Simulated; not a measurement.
# N: single points about a listed cell

Aim: see how energy, forces, stress and gap of N answer to moves of single atoms, random distortions, further strains and shifts, swapped elements, other functionals. Nothing is relaxed unless a step says so.

Method: DFT PBE, scalar-relativistic, plane waves, PAW.

## 1. The system as given

Symmetry: P4_2/mnm, No. 136, tetragonal system. The conventional cell has a = 4.084 Å, b = 4.084 Å, c = 5.346 Å, α = 90.00°, β = 90.00°, γ = 90.00°. N (site symmetry m2m) has 1 N at 1.11 Å as nearest neighbours.

Coordinates:

```cif
data_structure
_symmetry_space_group_name_H-M 'P4_2/mnm'
_symmetry_Int_Tables_number 136
_cell_length_a 4.0841
_cell_length_b 4.0841
_cell_length_c 5.3459
_cell_angle_alpha 90.000
_cell_angle_beta 90.000
_cell_angle_gamma 90.000
_cell_volume 89.17
loop_
_atom_site_label
_atom_site_type_symbol
_atom_site_symmetry_multiplicity
_atom_site_Wyckoff_symbol
_atom_site_fract_x
_atom_site_fract_y
_atom_site_fract_z
_atom_site_occupancy
N1 N 4 f 0.90428 0.90428 0.00000 1
```

The structure comes from the Materials Project (structure only).

## 2. A distortion of lower symmetry

What differs from the listed cell: strain xx, yy, zz, yz, xz, xy = +1.8, +6.3, -5.0, +0.0, +0.0, +0.0 %; atoms moved by 0.10 Å root mean square, at most 0.10 Å.

File input.yaml:

```yaml
crystal:
  lattice:
    - [4.1566357512, 0.0, 0.0]
    - [0.0, 4.3407861054, 0.0]
    - [0.0, 0.0, 5.0803282797]
  atoms:
    - { symbol: "N", position: [0.892809687, 0.9265267055, 0.0] }
    - { symbol: "N", position: [0.607190313, 0.4265267055, 0.5] }
    - { symbol: "N", position: [0.1045199838, 0.0734732945, 0.0] }
    - { symbol: "N", position: [0.3954800162, 0.5734732945, 0.5] }
basis:
  ecutwfc: 420
kpoints:
  mp_grid: { grid: [6, 6, 4] }
hamiltonian:
  xc: pbe
scf:
  occupations: { method: gaussian, width: 0.02 }
output:
  forces: true
  stress: true
  eigenvalues: true
  populations: true
```

Run with:

```
$ dft run input.yaml --threads 1 --pin off --max-ram 1331MiB --backend cpu --events-out ev --progress --plain --runs-dir out
```

The log of the run, shortened:

```text
Warning: RAYON_NUM_THREADS=1 ignored (pool sized by the plan → 1); use --threads N
[...]
Pseudopotentials: kind: paw
Pseudopotential: N, paw, valence charge 5, recommended cutoff 420 eV (normal), N.paw
Functional definition: PBE
[...]
Crystal: 4 atoms, lattice volume = 91.665 Å³
Basis set: ecut = 420 eV, 1779 PW (Γ), exchange–correlation on 60×60×72 points (8 copies of the dense FFT grid, shifted against one another)
Bands: 14, of which v1, the nominal top of the filled ones, is band 10 counted from 1 (9 counted from 0)
Symmetry: 4 space group operations
Space group: Pmn21 (ITA 31), of the structure as read, at distance tolerance 4.5e-5 Å
k-points: 48 of 144 (time reversal used)
[...]
SCF iter   1: F=—  HF=-1536.018879 eV  |F-HF|=—  |Δ(HF+E_count)|=         —  Δρ=4.12e-3  dr2=1.54e-2  ethr=1.77e-3  ⟨swp⟩=5.2  Hψ=3684  notcnv=0
[...]
SCF iter   7: F=-1536.037079 eV  HF=-1536.037079 eV  |F-HF|=2.04e-8  |Δ(HF+E_count)|=   3.03e-8  Δρ=6.18e-6  dr2=3.01e-8  ethr=5.00e-10  ⟨swp⟩=4.0  Hψ=2304  notcnv=0
[...]
SCF converged after 7 iterations
Free energy (F): -1536.037079 eV
[...]
E sigma→0 (E₀):  -1536.037079 eV
Fermi energy:    -2.023434 eV
[...]
--- Forces (eV/Å), atoms counted from 1 ---
  atom   1  N     -1.75442508    -1.31169539     0.00000000
  atom   2  N      1.75442508    -1.31169539    -0.00000000
  atom   3  N      1.75606173     1.31177395    -0.00000000
  atom   4  N     -1.75606173     1.31177395     0.00000000
[...]
--- Stress (GPa, compression-positive) ---
        6.076626       0.000000      -0.000000
        0.000000       3.282105      -0.000000
       -0.000000      -0.000000       0.492403
  P = ⅓ Tr σ = 3.2837 GPa (32.837 kbar)
--- Band table (eV; the first three rows and the last of 48) ---
  k-point 0: bands = ["-24.0556", "-23.9942", "-8.9516", "-8.8902", "-7.6487", "-7.2532", "-7.1551", "-7.0739", "-6.6084", "-5.7754", "1.6139", "2.6147", "2.6564", "2.8678"]
[...]
--- Löwdin populations: 4 sites ---
  site symbol       q [e]
     0      N      4.9081
     1      N      4.9081
     2      N      4.9080
     3      N      4.9080
  spilling = 0.018383 (of n_electrons = 20.000000)
```

Run time: 11 s. Hardware: 1 thread of an x86-64 CPU, shared host; peak memory 0.37 GiB.

By site:

| atom | Löwdin electrons |
| --- | --- |
| N1 | 4.91 |
| N2 | 4.91 |
| N3 | 4.91 |
| N4 | 4.91 |

The Löwdin counts miss 0.37 of the 20 electrons, which the atomic orbitals do not span, so they are no charges.

## 3. A random distortion, cell strained

What differs from the listed cell: strain xx, yy, zz, yz, xz, xy = +1.9, -1.7, +0.7, -0.3, +0.3, -0.5 %; atoms moved by 0.10 Å root mean square, at most 0.15 Å.

File input.yaml:

```yaml
crystal:
  lattice:
    - [4.1625984817, -0.021482166, 0.0105777205]
    - [-0.021482166, 4.0160214976, -0.0138041295]
    - [0.0138459153, -0.0180691868, 5.3856868446]
  atoms:
    - { symbol: "N", position: [0.9118926162, 0.9034965634, 0.0089245743] }
    - { symbol: "N", position: [0.6070370671, 0.4119195502, 0.4981537299] }
    - { symbol: "N", position: [0.1114322012, 0.0798729348, -0.0109672562] }
    - { symbol: "N", position: [0.3696356668, 0.6047134001, 0.503888952] }
basis:
  ecutwfc: 420
kpoints:
  mp_grid: { grid: [6, 6, 4] }
hamiltonian:
  xc: pbe
scf:
  occupations: { method: gaussian, width: 0.02 }
output:
  forces: true
  stress: true
  eigenvalues: true
  populations: true
```

Run with:

```
$ dft run input.yaml --threads 1 --pin off --max-ram 1331MiB --backend cpu --events-out ev --progress --plain --runs-dir out
```

The log of the run, shortened:

```text
Warning: RAYON_NUM_THREADS=1 ignored (pool sized by the plan → 1); use --threads N
[...]
[... 3 set-up lines as earlier in the session ...]
[...]
Crystal: 4 atoms, lattice volume = 90.029 Å³
Basis set: ecut = 420 eV, 1759 PW (Γ), exchange–correlation on 60×54×72 points (8 copies of the dense FFT grid, shifted against one another)
Bands: 14, of which v1, the nominal top of the filled ones, is band 10 counted from 1 (9 counted from 0)
Symmetry: 1 space group operations
Space group: P1 (ITA 1), of the structure as read, at distance tolerance 4.5e-5 Å
k-points: 76 of 144 (time reversal used)
[...]
SCF iter   1: F=—  HF=-1534.793798 eV  |F-HF|=—  |Δ(HF+E_count)|=         —  Δρ=3.58e-3  dr2=1.10e-2  ethr=1.77e-3  ⟨swp⟩=5.4  Hψ=5892  notcnv=0
[...]
SCF converged after 8 iterations
Free energy (F): -1534.799387 eV
[...]
E sigma→0 (E₀):  -1534.799387 eV
Fermi energy:    -2.535711 eV
[...]
--- Forces (eV/Å), atoms counted from 1 ---
  atom   1  N     -1.15604277    -0.98491560     0.14791503
  atom   2  N    -10.25648681     8.03443672     0.26588182
  atom   3  N      1.14387653     0.99320127    -0.14054270
  atom   4  N     10.26864065    -8.04270202    -0.27325529
[...]
--- Stress (GPa, compression-positive) ---
      -15.785566      15.681838       0.199212
       15.681838      -9.339424      -0.567661
        0.199212      -0.567661       0.647297
  P = ⅓ Tr σ = -8.1592 GPa (-81.592 kbar)
--- Band table (eV; the first three rows and the last of 76) ---
  k-point 0: bands = ["-23.8142", "-21.4038", "-9.9357", "-8.7678", "-7.2998", "-6.9688", "-6.3748", "-5.9178", "-5.6960", "-5.6514", "0.2942", "1.0463", "2.1712", "2.8570"]
[...]
--- Löwdin populations: 4 sites ---
  site symbol       q [e]
     0      N      4.9087
     1      N      4.9394
     2      N      4.9091
     3      N      4.9414
  spilling = 0.015065 (of n_electrons = 20.000000)
```

Wall time 24 s (1 thread of an x86-64 CPU, shared host); peak memory 0.39 GiB.

By site:

| atom | Löwdin electrons |
| --- | --- |
| N1 | 4.91 |
| N2 | 4.94 |
| N3 | 4.91 |
| N4 | 4.94 |

The Löwdin counts miss 0.30 of the 20 electrons, which the atomic orbitals do not span, so they are no charges.

## 4. One atom moved

The change: atom 4 (N) moved by 0.22 Å.

File input.yaml:

```yaml
crystal:
  lattice:
    - [4.08406197, 0.0, 0.0]
    - [0.0, 4.08406197, 0.0]
    - [0.0, 0.0, 5.34591325]
  atoms:
    - { symbol: "N", position: [0.9042752, 0.9042752, 0.0] }
    - { symbol: "N", position: [0.5957248, 0.4042752, 0.5] }
    - { symbol: "N", position: [0.0957248, 0.0957248, 0.0] }
    - { symbol: "N", position: [0.3692218631, 0.6382168095, 0.5006902469] }
basis:
  ecutwfc: 420
kpoints:
  mp_grid: { grid: [6, 6, 4] }
hamiltonian:
  xc: pbe
scf:
  occupations: { method: gaussian, width: 0.02 }
output:
  forces: true
  stress: true
  eigenvalues: true
```

Run with:

```
$ dft run input.yaml --threads 1 --pin off --max-ram 1331MiB --backend cpu --events-out ev --progress --plain --runs-dir out
```

The log of the run, shortened:

```text
Warning: RAYON_NUM_THREADS=1 ignored (pool sized by the plan → 1); use --threads N
[...]
[... 3 set-up lines as earlier in the session ...]
[...]
Crystal: 4 atoms, lattice volume = 89.167 Å³
Basis set: ecut = 420 eV, 1753 PW (Γ), exchange–correlation on 60×60×72 points (8 copies of the dense FFT grid, shifted against one another)
Bands: 14, of which v1, the nominal top of the filled ones, is band 10 counted from 1 (9 counted from 0)
[... 2 set-up lines as earlier in the session ...]
k-points: 76 of 144 (time reversal used)
[...]
SCF iter   1: F=—  HF=-1533.845613 eV  |F-HF|=—  |Δ(HF+E_count)|=         —  Δρ=3.12e-3  dr2=7.58e-3  ethr=1.77e-3  ⟨swp⟩=5.2  Hψ=5814  notcnv=0
[...]
SCF iter   7: F=-1533.849710 eV  HF=-1533.849710 eV  |F-HF|=1.11e-8  |Δ(HF+E_count)|=   1.80e-7  Δρ=9.25e-6  dr2=3.73e-8  ethr=5.00e-10  ⟨swp⟩=3.0  Hψ=4291  notcnv=0
[...]
SCF converged after 7 iterations
Free energy (F): -1533.849710 eV
[...]
E sigma→0 (E₀):  -1533.849710 eV
Fermi energy:    -2.692196 eV
[...]
--- Forces (eV/Å), atoms counted from 1 ---
  atom   1  N      0.39157336     0.40174015     0.00051708
  atom   2  N    -10.30144616    10.64432815     0.04085051
  atom   3  N     -0.40147637    -0.39011931     0.00050995
  atom   4  N     10.31130190   -10.65601503    -0.04187710
[...]
--- Stress (GPa, compression-positive) ---
      -17.049659      17.144187       0.066719
       17.144187     -18.181206      -0.068952
        0.066719      -0.068952       0.729930
  P = ⅓ Tr σ = -11.5003 GPa (-115.003 kbar)
--- Band table (eV; the first three rows and the last of 76) ---
  k-point 0: bands = ["-23.5226", "-20.4711", "-10.2958", "-8.7817", "-7.1125", "-6.7655", "-6.2581", "-5.5471", "-5.4776", "-5.2027", "-0.2194", "0.5656", "2.0319", "2.7733"]
[...]
```

Run time: 15 s. Hardware: 1 thread of an x86-64 CPU, shared host; peak memory 0.4 GiB.

## 5. A random distortion, cell strained

What differs from the listed cell: strain xx, yy, zz, yz, xz, xy = +3.6, +5.3, +5.0, -0.3, -0.1, +0.3 %; atoms moved by 0.10 Å root mean square, at most 0.13 Å.

File input.yaml:

```yaml
crystal:
  lattice:
    - [4.23300771, 0.014171695, -0.0027363215]
    - [0.014171695, 4.300558095, -0.0122930265]
    - [-0.0035817619, -0.0160911989, 5.6128881577]
  atoms:
    - { symbol: "N", position: [0.8899218429, 0.9306557987, 0.0099309505] }
    - { symbol: "N", position: [0.6173038065, 0.4011606537, 0.4849642154] }
    - { symbol: "N", position: [0.0948163907, 0.0805879092, -0.0030172581] }
    - { symbol: "N", position: [0.3979579599, 0.5875956383, 0.5081202216] }
basis:
  ecutwfc: 420
kpoints:
  mp_grid: { grid: [6, 6, 4] }
hamiltonian:
  xc: pbe
scf:
  occupations: { method: gaussian, width: 0.02 }
output:
  forces: true
  stress: true
  eigenvalues: true
```

Run with:

```
$ dft run input.yaml --threads 1 --pin off --max-ram 1331MiB --backend cpu --events-out ev --progress --plain --runs-dir out
```

The log of the run, shortened:

```text
Warning: RAYON_NUM_THREADS=1 ignored (pool sized by the plan → 1); use --threads N
[...]
[... 3 set-up lines as earlier in the session ...]
[...]
Crystal: 4 atoms, lattice volume = 102.177 Å³
Basis set: ecut = 420 eV, 1993 PW (Γ), exchange–correlation on 60×60×80 points (8 copies of the dense FFT grid, shifted against one another)
Bands: 14, of which v1, the nominal top of the filled ones, is band 10 counted from 1 (9 counted from 0)
[... 1 set-up line as earlier in the session ...]
Space group: P1 (ITA 1), of the structure as read, at distance tolerance 4.7e-5 Å
k-points: 76 of 144 (time reversal used)
[...]
SCF iter   1: F=—  HF=-1535.213221 eV  |F-HF|=—  |Δ(HF+E_count)|=         —  Δρ=4.35e-3  dr2=1.91e-2  ethr=1.77e-3  ⟨swp⟩=5.4  Hψ=5869  notcnv=0
[...]
SCF iter   7: F=-1535.222536 eV  HF=-1535.222536 eV  |F-HF|=2.49e-8  |Δ(HF+E_count)|=   4.98e-7  Δρ=1.06e-5  dr2=4.69e-8  ethr=5.00e-10  ⟨swp⟩=3.1  Hψ=4385  notcnv=0
[...]
SCF converged after 7 iterations
Free energy (F): -1535.222536 eV
[...]
E sigma→0 (E₀):  -1535.222536 eV
Fermi energy:    -2.951110 eV
[...]
--- Forces (eV/Å), atoms counted from 1 ---
  atom   1  N     -1.75805844    -1.34789537     0.14730809
  atom   2  N     -8.71283333     7.49902472     1.21492058
  atom   3  N      1.76354489     1.34319952    -0.15796233
  atom   4  N      8.70741754    -7.49429880    -1.20427681
[...]
--- Stress (GPa, compression-positive) ---
       -9.924014      12.693401       1.518589
       12.693400      -7.852361      -1.647394
        1.518591      -1.647394      -0.002554
  P = ⅓ Tr σ = -5.9263 GPa (-59.263 kbar)
--- Band table (eV; the first three rows and the last of 76) ---
  k-point 0: bands = ["-24.4245", "-22.3994", "-10.3377", "-9.3140", "-7.8334", "-7.6167", "-6.8078", "-6.7057", "-6.5503", "-6.2226", "0.1206", "0.7369", "1.7756", "2.3362"]
[...]
```

Wall time 17 s (1 thread of an x86-64 CPU, shared host); peak memory 0.42 GiB.

Sizes of the forces (eV/Å): N1 2.22, N2 11.56, N3 2.22, N4 11.55.

(Continued in part 2 of 2.)
